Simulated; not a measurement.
# HfO2: relaxing cell and atoms, relaxing the atoms and single point, part 2 of 2

Aim: for HfO2, 7 runs in a chain (relaxing cell and atoms, relaxing the atoms and single point).

DFT PBE, scalar-relativistic, plane waves, PAW.

## (4) Single point: mesh 4×4×6

It takes the final geometry of step 2.

input.yaml

```yaml
crystal:
  lattice:
    - [5.2935978624, 0.0, 0.0]
    - [0.0, 5.0690867731, 0.0]
    - [0.0, 0.0, 5.1010986918]
  atoms:
    - { symbol: Hf, position: [0.0325976146, 0.2663008257, 0.2400053187] }
    - { symbol: Hf, position: [0.4674023854, 0.2663008257, 0.7400053187] }
    - { symbol: Hf, position: [0.5325976146, 0.7336991743, 0.2400053187] }
    - { symbol: Hf, position: [0.9674023854, 0.7336991743, 0.7400053187] }
    - { symbol: O, position: [0.3654193091, 0.0676202789, 0.3831520998] }
    - { symbol: O, position: [0.1345806909, 0.0676202789, 0.8831520998] }
    - { symbol: O, position: [0.7292211221, 0.4627905563, 0.4898425815] }
    - { symbol: O, position: [0.7707788779, 0.4627905563, 0.9898425815] }
    - { symbol: O, position: [0.2707788779, 0.5372094437, 0.9898425815] }
    - { symbol: O, position: [0.2292211221, 0.5372094437, 0.4898425815] }
    - { symbol: O, position: [0.8654193091, 0.9323797211, 0.3831520998] }
    - { symbol: O, position: [0.6345806909, 0.9323797211, 0.8831520998] }
scf:
  occupations: { method: fixed }
output:
  polarization: { axes: [b3] }
hamiltonian:
  xc: pbe
kpoints:
  mp_grid: { grid: [4, 4, 6] }
```

On the command line:

```console
$ dft run input.yaml --threads 8 --pin off --max-ram 28672MiB --backend cpu --events-out ev --progress --plain --runs-dir out
```

Standard output, cut to the lines that bear on the results:

```text
Warning: RAYON_NUM_THREADS=8 ignored (pool sized by the plan → 8); use --threads N
[...]
Pseudopotentials: kind: paw
Pseudopotential: Hf, paw, valence charge 26, recommended cutoff 420 eV (normal), Hf.paw
Pseudopotential: O, paw, valence charge 6, recommended cutoff 420 eV (normal), O.paw
Functional definition: PBE
[...]
Crystal: 12 atoms, lattice volume = 136.881 Å³
Basis set: ecut = 420 eV, 2657 PW (Γ)
Bands: 92, of which v1, the nominal top of the filled ones, is band 76 counted from 1 (75 counted from 0)
Symmetry: 4 space group operations
Space group: Pca21 (ITA 29), of the structure as read, at distance tolerance 5.2e-5 Å
k-points: 36 of 96 (time reversal used)
[...]
SCF iter   1: F=—  HF=-67446.397718 eV  |F-HF|=—  |Δ(HF+E_count)|=         —  Δρ=3.44e-3  dr2=1.25e-2  ethr=1.77e-3  ⟨swp⟩=3.9  Hψ=9130  notcnv=0  defer=374
[...]
SCF iter   7: F=-67446.398564 eV  HF=-67446.398564 eV  |F-HF|=8.73e-10  |Δ(HF+E_count)|=   4.73e-7  Δρ=8.14e-6  dr2=6.25e-8  ethr=6.58e-11  ⟨swp⟩=8.5  Hψ=13503  notcnv=0
[...]
NSCF: frozen V_eff on 39 k-points
SCF converged after 7 iterations
Free energy (F): -67446.398564 eV
[...]
E sigma→0 (E₀):  -67446.398564 eV
Fermi energy:    14.475925 eV
[...]
--- Band table (eV; the first three rows and the last of 36) ---
[...]
--- Formal polarisation (Berry phase): one branch of a lattice of values; only differences between neighbouring runs are physical ---
  axis  mesh            electronic          ionic      p = total  spread (rad)  least overlap  resolved gap  δp at fixed H ≤   (phases in cycles; p mod 2; gap in eV; gap and δp judge the states as solved, not the mesh's step, its correction or the SCF's stop)
  b3    4×4×6           0.91743342    83.91242550    84.82985892      0.072597         0.9669        4.6149           1.2e-5
  quantum along a1:   0.07734577 e/Å² =   123.921579 µC/cm²
  quantum along a2:   0.07406539 e/Å² =   118.665840 µC/cm²
  quantum along a3:   0.07453312 e/Å² =   119.415229 µC/cm²
```

Run time: 7.7 s. Hardware: 8 threads of Intel Xeon 6975P-C (Granite Rapids), shared host; peak memory 1.1 GiB.

## (5) Single point

It takes the final geometry of step 2: the geometry is taken 0.125 of the way to that of another step.

input.yaml

```yaml
crystal:
  lattice:
    - [5.2935978624, 0.0, 0.0]
    - [0.0, 5.0690867731, 0.0]
    - [0.0, 0.0, 5.1010986918]
  atoms:
    - { symbol: Hf, position: [0.0326032024, 0.2622244067, 0.2402550896] }
    - { symbol: Hf, position: [0.4673967976, 0.2622244067, 0.7402550896] }
    - { symbol: Hf, position: [0.5326032024, 0.7377755933, 0.2402550896] }
    - { symbol: Hf, position: [0.9673967976, 0.7377755933, 0.7402550896] }
    - { symbol: O, position: [0.3535881622, 0.0545153001, 0.3967787622] }
    - { symbol: O, position: [0.1464118378, 0.0545153001, 0.8967787622] }
    - { symbol: O, position: [0.7173847033, 0.4758939995, 0.5034661482] }
    - { symbol: O, position: [0.7826152967, 0.4758939995, 1.0034661482] }
    - { symbol: O, position: [0.2826152967, 0.5241060005, 1.0034661482] }
    - { symbol: O, position: [0.2173847033, 0.5241060005, 0.5034661482] }
    - { symbol: O, position: [0.8535881622, 0.9454846999, 0.3967787622] }
    - { symbol: O, position: [0.6464118378, 0.9454846999, 0.8967787622] }
scf:
  occupations: { method: fixed }
output:
  polarization: { axes: [b3] }
hamiltonian:
  xc: pbe
kpoints:
  mp_grid: { grid: [4, 4, 6] }
```

On the command line:

```console
$ dft run input.yaml --threads 8 --pin off --max-ram 28672MiB --backend cpu --events-out ev --progress --plain --runs-dir out
```

Standard output, cut to the lines that bear on the results:

```text
[...]
NSCF: frozen V_eff on 39 k-points
SCF converged after 7 iterations
Free energy (F): -67446.286569 eV
[...]
E sigma→0 (E₀):  -67446.286569 eV
Fermi energy:    14.425040 eV
[...]
--- Band table (eV; the first three rows and the last of 36) ---
[...]
--- Formal polarisation (Berry phase): one branch of a lattice of values; only differences between neighbouring runs are physical ---
  axis  mesh            electronic          ionic      p = total  spread (rad)  least overlap  resolved gap  δp at fixed H ≤   (phases in cycles; p mod 2; gap in eV; gap and δp judge the states as solved, not the mesh's step, its correction or the SCF's stop)
  b3    4×4×6           0.02419359    84.59240717    84.61660076      0.071021         0.9642        4.8168           1.2e-5
  quantum along a1:   0.07734577 e/Å² =   123.921579 µC/cm²
  quantum along a2:   0.07406539 e/Å² =   118.665840 µC/cm²
  quantum along a3:   0.07453312 e/Å² =   119.415229 µC/cm²
```

Wall time 7.1 s (8 threads of Intel Xeon 6975P-C (Granite Rapids), shared host); peak memory 1.1 GiB.

## (6) Single point

It takes the final geometry of step 2: the geometry is taken 0.25 of the way to that of another step.

input.yaml

```yaml
crystal:
  lattice:
    - [5.2935978624, 0.0, 0.0]
    - [0.0, 5.0690867731, 0.0]
    - [0.0, 0.0, 5.1010986918]
  atoms:
    - { symbol: Hf, position: [0.0326087902, 0.2581479877, 0.2405048604] }
    - { symbol: Hf, position: [0.4673912098, 0.2581479877, 0.7405048604] }
    - { symbol: Hf, position: [0.5326087902, 0.7418520123, 0.2405048604] }
    - { symbol: Hf, position: [0.9673912098, 0.7418520123, 0.7405048604] }
    - { symbol: O, position: [0.3417570152, 0.0414103213, 0.4104054246] }
    - { symbol: O, position: [0.1582429848, 0.0414103213, 0.9104054246] }
    - { symbol: O, position: [0.7055482846, 0.4889974427, 0.5170897149] }
    - { symbol: O, position: [0.7944517154, 0.4889974427, 1.0170897149] }
    - { symbol: O, position: [0.2944517154, 0.5110025573, 1.0170897149] }
    - { symbol: O, position: [0.2055482846, 0.5110025573, 0.5170897149] }
    - { symbol: O, position: [0.8417570152, 0.9585896787, 0.4104054246] }
    - { symbol: O, position: [0.6582429848, 0.9585896787, 0.9104054246] }
scf:
  occupations: { method: fixed }
output:
  polarization: { axes: [b3] }
hamiltonian:
  xc: pbe
kpoints:
  mp_grid: { grid: [4, 4, 6] }
```

On the command line:

```console
$ dft run input.yaml --threads 8 --pin off --max-ram 28672MiB --backend cpu --events-out ev --progress --plain --runs-dir out
```

Standard output, cut to the lines that bear on the results:

```text
Warning: RAYON_NUM_THREADS=8 ignored (pool sized by the plan → 8); use --threads N
[...]
Pseudopotentials: kind: paw
Pseudopotential: Hf, paw, valence charge 26, recommended cutoff 420 eV (normal), Hf.paw
Pseudopotential: O, paw, valence charge 6, recommended cutoff 420 eV (normal), O.paw
Functional definition: PBE
[...]
Crystal: 12 atoms, lattice volume = 136.881 Å³
Basis set: ecut = 420 eV, 2657 PW (Γ)
Bands: 92, of which v1, the nominal top of the filled ones, is band 76 counted from 1 (75 counted from 0)
Symmetry: 4 space group operations
Space group: Pca21 (ITA 29), of the structure as read, at distance tolerance 5.2e-5 Å
k-points: 36 of 96 (time reversal used)
[...]
SCF iter   1: F=—  HF=-67446.063592 eV  |F-HF|=—  |Δ(HF+E_count)|=         —  Δρ=3.35e-3  dr2=1.01e-2  ethr=1.77e-3  ⟨swp⟩=4.0  Hψ=9108  notcnv=0  defer=365
[...]
SCF iter   8: F=-67446.065490 eV  HF=-67446.065490 eV  |F-HF|=1.73e-8  |Δ(HF+E_count)|=   7.20e-9  Δρ=4.43e-6  dr2=1.91e-8  ethr=6.58e-11  ⟨swp⟩=9.5  Hψ=11526  notcnv=0
[...]
NSCF: frozen V_eff on 39 k-points
SCF converged after 8 iterations
Free energy (F): -67446.065490 eV
[...]
E sigma→0 (E₀):  -67446.065490 eV
Fermi energy:    14.376562 eV
[...]
--- Band table (eV; the first three rows and the last of 36) ---
[...]
--- Formal polarisation (Berry phase): one branch of a lattice of values; only differences between neighbouring runs are physical ---
  axis  mesh            electronic          ionic      p = total  spread (rad)  least overlap  resolved gap  δp at fixed H ≤   (phases in cycles; p mod 2; gap in eV; gap and δp judge the states as solved, not the mesh's step, its correction or the SCF's stop)
  b3    4×4×6          -0.86369395    85.27238883    84.40869488      0.065249         0.9615        5.0406           1.2e-5
  quantum along a1:   0.07734577 e/Å² =   123.921579 µC/cm²
  quantum along a2:   0.07406539 e/Å² =   118.665840 µC/cm²
  quantum along a3:   0.07453312 e/Å² =   119.415229 µC/cm²
```

Wall time 7.8 s (8 threads of Intel Xeon 6975P-C (Granite Rapids), shared host); peak memory 1.1 GiB.

## (7) Single point

It takes the final geometry of step 2: the geometry is taken 0.375 of the way to that of another step.

input.yaml

```yaml
crystal:
  lattice:
    - [5.2935978624, 0.0, 0.0]
    - [0.0, 5.0690867731, 0.0]
    - [0.0, 0.0, 5.1010986918]
  atoms:
    - { symbol: Hf, position: [0.032614378, 0.2540715687, 0.2407546313] }
    - { symbol: Hf, position: [0.467385622, 0.2540715687, 0.7407546313] }
    - { symbol: Hf, position: [0.532614378, 0.7459284313, 0.2407546313] }
    - { symbol: Hf, position: [0.967385622, 0.7459284313, 0.7407546313] }
    - { symbol: O, position: [0.3299258682, 0.0283053425, 0.4240320871] }
    - { symbol: O, position: [0.1700741318, 0.0283053425, 0.9240320871] }
    - { symbol: O, position: [0.6937118659, 0.5021008859, 0.5307132816] }
    - { symbol: O, position: [0.8062881341, 0.5021008859, 1.0307132816] }
    - { symbol: O, position: [0.3062881341, 0.4978991141, 1.0307132816] }
    - { symbol: O, position: [0.1937118659, 0.4978991141, 0.5307132816] }
    - { symbol: O, position: [0.8299258682, 0.9716946575, 0.4240320871] }
    - { symbol: O, position: [0.6700741318, 0.9716946575, 0.9240320871] }
scf:
  occupations: { method: fixed }
output:
  polarization: { axes: [b3] }
hamiltonian:
  xc: pbe
kpoints:
  mp_grid: { grid: [4, 4, 6] }
```

On the command line:

```console
$ dft run input.yaml --threads 8 --pin off --max-ram 28672MiB --backend cpu --events-out ev --progress --plain --runs-dir out
```

Standard output, cut to the lines that bear on the results:

```text
[...]
NSCF: frozen V_eff on 39 k-points
SCF converged after 8 iterations
Free energy (F): -67445.875133 eV
[...]
E sigma→0 (E₀):  -67445.875133 eV
Fermi energy:    14.348341 eV
[...]
--- Band table (eV; the first three rows and the last of 36) ---
[...]
--- Formal polarisation (Berry phase): one branch of a lattice of values; only differences between neighbouring runs are physical ---
  axis  mesh            electronic          ionic      p = total  spread (rad)  least overlap  resolved gap  δp at fixed H ≤   (phases in cycles; p mod 2; gap in eV; gap and δp judge the states as solved, not the mesh's step, its correction or the SCF's stop)
  b3    4×4×6           0.25136037    85.95237050    86.20373088      0.039892         0.9596        5.0129           1.2e-5
  quantum along a1:   0.07734577 e/Å² =   123.921579 µC/cm²
  quantum along a2:   0.07406539 e/Å² =   118.665840 µC/cm²
  quantum along a3:   0.07453312 e/Å² =   119.415229 µC/cm²
```

It took 8.5 s on 8 threads of Intel Xeon 6975P-C (Granite Rapids), shared host; peak memory 1.1 GiB.

## (8) Single point

It takes the final geometry of step 2: the geometry is taken 0.5 of the way to that of another step.

input.yaml

```yaml
crystal:
  lattice:
    - [5.2935978624, 0.0, 0.0]
    - [0.0, 5.0690867731, 0.0]
    - [0.0, 0.0, 5.1010986918]
  atoms:
    - { symbol: Hf, position: [0.0326199658, 0.2499951497, 0.2410044021] }
    - { symbol: Hf, position: [0.4673800342, 0.2499951497, 0.7410044021] }
    - { symbol: Hf, position: [0.5326199658, 0.7500048503, 0.2410044021] }
    - { symbol: Hf, position: [0.9673800342, 0.7500048503, 0.7410044021] }
    - { symbol: O, position: [0.3180947213, 0.0152003637, 0.4376587495] }
    - { symbol: O, position: [0.1819052787, 0.0152003637, 0.9376587495] }
    - { symbol: O, position: [0.6818754471, 0.5152043292, 0.5443368484] }
    - { symbol: O, position: [0.8181245529, 0.5152043292, 1.0443368484] }
    - { symbol: O, position: [0.3181245529, 0.4847956708, 1.0443368484] }
    - { symbol: O, position: [0.1818754471, 0.4847956708, 0.5443368484] }
    - { symbol: O, position: [0.8180947213, 0.9847996363, 0.4376587495] }
    - { symbol: O, position: [0.6819052787, 0.9847996363, 0.9376587495] }
scf:
  occupations: { method: fixed }
output:
  polarization: { axes: [b3] }
hamiltonian:
  xc: pbe
kpoints:
  mp_grid: { grid: [4, 4, 6] }
```

On the command line:

```console
$ dft run input.yaml --threads 8 --pin off --max-ram 28672MiB --backend cpu --events-out ev --progress --plain --runs-dir out
```

Standard output, cut to the lines that bear on the results:

```text
Warning: at least one further symmetry operation maps every atom of the structure, as the run holds it, onto an atom to within 3.04e-5 (fractional), and is not used: no operation is sought that the atoms, as the run holds them, miss by more than 2.00e-5, twice crystal.symmetry.tolerance [...]
Warning: RAYON_NUM_THREADS=8 ignored (pool sized by the plan → 8); use --threads N
[...]
Pseudopotentials: kind: paw
Pseudopotential: Hf, paw, valence charge 26, recommended cutoff 420 eV (normal), Hf.paw
Pseudopotential: O, paw, valence charge 6, recommended cutoff 420 eV (normal), O.paw
Functional definition: PBE
[...]
Crystal: 12 atoms, lattice volume = 136.881 Å³
Basis set: ecut = 420 eV, 2657 PW (Γ)
Bands: 92, of which v1, the nominal top of the filled ones, is band 76 counted from 1 (75 counted from 0)
Symmetry: 4 space group operations
Space group: Pca21 (ITA 29), of the structure as read, at distance tolerance 5.2e-5 Å
k-points: 36 of 96 (time reversal used)
[...]
SCF iter   1: F=—  HF=-67445.798112 eV  |F-HF|=—  |Δ(HF+E_count)|=         —  Δρ=3.15e-3  dr2=6.80e-3  ethr=1.77e-3  ⟨swp⟩=4.0  Hψ=9119  notcnv=0  defer=351
[...]
SCF iter   7: F=-67445.801527 eV  HF=-67445.801527 eV  |F-HF|=5.72e-8  |Δ(HF+E_count)|=   4.62e-7  Δρ=8.25e-6  dr2=6.48e-8  ethr=6.58e-11  ⟨swp⟩=8.8  Hψ=12964  notcnv=0
[...]
NSCF: frozen V_eff on 39 k-points
SCF converged after 7 iterations
Free energy (F): -67445.801527 eV
[...]
E sigma→0 (E₀):  -67445.801527 eV
Fermi energy:    14.354185 eV
[...]
--- Band table (eV; the first three rows and the last of 36) ---
[...]
--- Formal polarisation (Berry phase): one branch of a lattice of values; only differences between neighbouring runs are physical ---
  axis  mesh            electronic          ionic      p = total  spread (rad)  least overlap  resolved gap  δp at fixed H ≤   (phases in cycles; p mod 2; gap in eV; gap and δp judge the states as solved, not the mesh's step, its correction or the SCF's stop)
  b3    4×4×6          -0.63217469    86.63235217    86.00017748      0.000018         0.9589        4.9752           1.2e-5
  quantum along a1:   0.07734577 e/Å² =   123.921579 µC/cm²
  quantum along a2:   0.07406539 e/Å² =   118.665840 µC/cm²
  quantum along a3:   0.07453312 e/Å² =   119.415229 µC/cm²
```

Wall time 8.2 s (8 threads of Intel Xeon 6975P-C (Granite Rapids), shared host); peak memory 1.1 GiB.

## (9) The runs side by side

What follows sums up all 2 parts.

| step | k mesh | volume (Å³/atom) | pressure (GPa) | energy above the lowest (meV/atom) | gap on the mesh (eV) | time |
| --- | --- | --- | --- | --- | --- | --- |
| 2 | 4×4×4 | 11.41 | 0.0 | 0.0 | 4.41 | 27 s |
| 3 | 4×4×4 | 11.41 | 0.0 | 0.0 | 4.41 | 11 s |
| 4 | 4×4×6 | 11.41 | n/a | 0.0 | 4.37 | 7.7 s |
| 5 | 4×4×6 | 11.41 | n/a | 9.3 | 4.55 | 7.1 s |
| 6 | 4×4×6 | 11.41 | n/a | 27.8 | 4.75 | 7.8 s |
| 7 | 4×4×6 | 11.41 | n/a | 43.6 | 4.94 | 8.5 s |
| 8 | 4×4×6 | 11.41 | n/a | 49.8 | 4.96 | 8.2 s |

| quantity | value |
| --- | --- |
| relaxed cell, step 2 | a = 5.294 Å, b = 5.069 Å, c = 5.101 Å, α = 90.00°, β = 90.00°, γ = 90.00° |

**Reading.** Spin-orbit coupling is left out, which matters for the bands of Hf.

The gaps are Kohn-Sham values of a semilocal functional, not quasiparticle or optical gaps. Such gaps usually fall short of the measured ones.
